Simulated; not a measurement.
Geometry optimisation, DFT PBE, scalar-relativistic, plane waves, PAW.

Input file:

```yaml
crystal:
  lattice:
    - [6.157476, 0.0, 0.0]
    - [3.078738, 5.332531, 0.0]
    - [0.0, 0.0, 17.656003]
  atoms:
    - { symbol: Si, position: [0.1666667, 0.1666667, 0.0922318] }
    - { symbol: C, position: [0.0, 0.0, 0.056638] }
    - { symbol: Si, position: [0.1666667, 0.6666667, 0.0922318] }
    - { symbol: C, position: [0.0, 0.5, 0.056638] }
    - { symbol: Si, position: [0.6666667, 0.1666667, 0.0922318] }
    - { symbol: C, position: [0.5, 0.0, 0.056638] }
    - { symbol: Si, position: [0.6666667, 0.6666667, 0.0922318] }
    - { symbol: C, position: [0.5, 0.5, 0.056638] }
    - { symbol: Si, position: [0.8333333, 0.8333333, 0.2346071] }
    - { symbol: C, position: [0.6666667, 0.6666667, 0.1990133] }
    - { symbol: Si, position: [0.8333333, 0.3333333, 0.2346071] }
    - { symbol: C, position: [0.6666667, 0.1666667, 0.1990133] }
    - { symbol: Si, position: [0.3333333, 0.8333333, 0.2346071] }
    - { symbol: C, position: [0.1666667, 0.6666667, 0.1990133] }
    - { symbol: Si, position: [0.3333333, 0.3333333, 0.2346071] }
    - { symbol: C, position: [0.1666667, 0.1666667, 0.1990133] }
    - { symbol: Si, position: [0.5, 0.5, 0.3769824] }
    - { symbol: C, position: [0.3333333, 0.3333333, 0.3413886] }
    - { symbol: Si, position: [0.5, 0.0, 0.3769824] }
    - { symbol: C, position: [0.3333333, 0.8333333, 0.3413886] }
    - { symbol: Si, position: [0.0, 0.5, 0.3769824] }
    - { symbol: C, position: [0.8333333, 0.3333333, 0.3413886] }
    - { symbol: Si, position: [0.0, 0.0, 0.3769824] }
    - { symbol: C, position: [0.8333333, 0.8333333, 0.3413886] }
    - { symbol: Ge, position: [0.3381009, 0.8190354, 0.4698687] }
    - { symbol: H, position: [0.5589554, 0.7866592, 0.5239013] }
    - { symbol: H, position: [0.1172463, 0.8514115, 0.5239013] }
basis:
  ecutwfc: 420.0
kpoints:
  mp_grid: { grid: [3, 3, 1] }
hamiltonian:
  xc: pbe
  pseudopotentials: { kind: paw, paw: { folder: soft_1 } }
scf:
  occupations: { method: gaussian, width: 0.1 }
  lower_state_search: "off"
relax:
  f_tol: 0.03
  max_steps: 60
  adjacent_minimum: "off"
  constraints: [{ sites: [0, 1, 2, 3, 4, 5, 6, 7] }]
```

Command:

```bash
$ dft run input.yaml --threads 2 --pin off --max-ram 5120MiB --backend cpu --events-out ev --progress --plain --runs-dir out
```

Question: Where does it end, and by what steps?

Answer: The run converged. The force dipped under the threshold on the way, but the program's further checks kept it going. Limits of this set-up: coarse k mesh, thin slab, slab without dipole correction, no dispersion correction for a molecule that may bind weakly. After 29 steps the energy has fallen by 4.263 eV; Ge25 moved furthest, 1.77 Å. Parted: Si23–Ge25 (2.44 → 4.04 Å), Ge25–H27 (1.59 → 3.58 Å). Joined: Si21–Ge25 (3.87 → 2.49 Å), Si23–H27 (2.73 → 1.51 Å).

| step | energy less start (eV) | largest force component (eV/Å) | accepted |
| --- | --- | --- | --- |
| 0 | 0.0000 | 3.862 | yes |
| 2 | -1.9090 | 0.832 | yes |
| 4 | -2.3236 | 0.526 | yes |
| 6 | -2.7166 | 0.483 | yes |
| 8 | -2.9103 | 0.321 | yes |
| 10 | -2.9431 | 0.108 | yes |
| 12 | -2.9641 | 0.153 | yes |
| 14 | -3.0094 | 0.199 | yes |
| 16 | -3.1078 | 0.339 | yes |
| 18 | -3.2624 | 0.425 | yes |
| 20 | -3.6279 | 0.544 | yes |
| 22 | -3.9836 | 0.678 | yes |
| 24 | -4.1729 | 0.224 | yes |
| 26 | -4.2484 | 0.133 | yes |
| 28 | -4.2616 | 0.017 | yes |
| 29 | -4.2625 | 0.017 | yes |

```xyz
27
Lattice="6.1575 0.0000 0.0000 3.0787 5.3325 0.0000 0.0000 0.0000 17.6560" Properties=species:S:1:pos:R:3
Si 1.539 0.889 1.628
C 0.000 0.000 1.000
Si 3.079 3.555 1.628
C 1.539 2.666 1.000
Si 4.618 0.889 1.628
C 3.079 0.000 1.000
Si 6.157 3.555 1.628
C 4.618 2.666 1.000
Si 7.692 4.446 4.162
C 6.153 3.558 3.550
Si 6.153 1.781 4.162
C 4.601 0.899 3.575
Si 4.614 4.446 4.162
C 3.074 3.543 3.575
Si 3.074 1.780 4.243
C 1.548 0.899 3.575
Si 4.676 2.704 6.763
C 3.075 1.779 6.298
Si 3.075 -0.069 6.763
C 4.605 4.451 6.041
Si 1.474 2.704 6.762
C 6.154 1.769 6.040
Si -0.004 0.002 6.663
C 7.702 4.451 6.040
Ge 6.155 3.556 8.579
H 6.158 3.555 10.126
H 3.074 5.336 8.174
```

Time of the run: 5.1 min on 2 threads of Arm Neoverse V2 (shared host), peak memory 1.1 GiB.
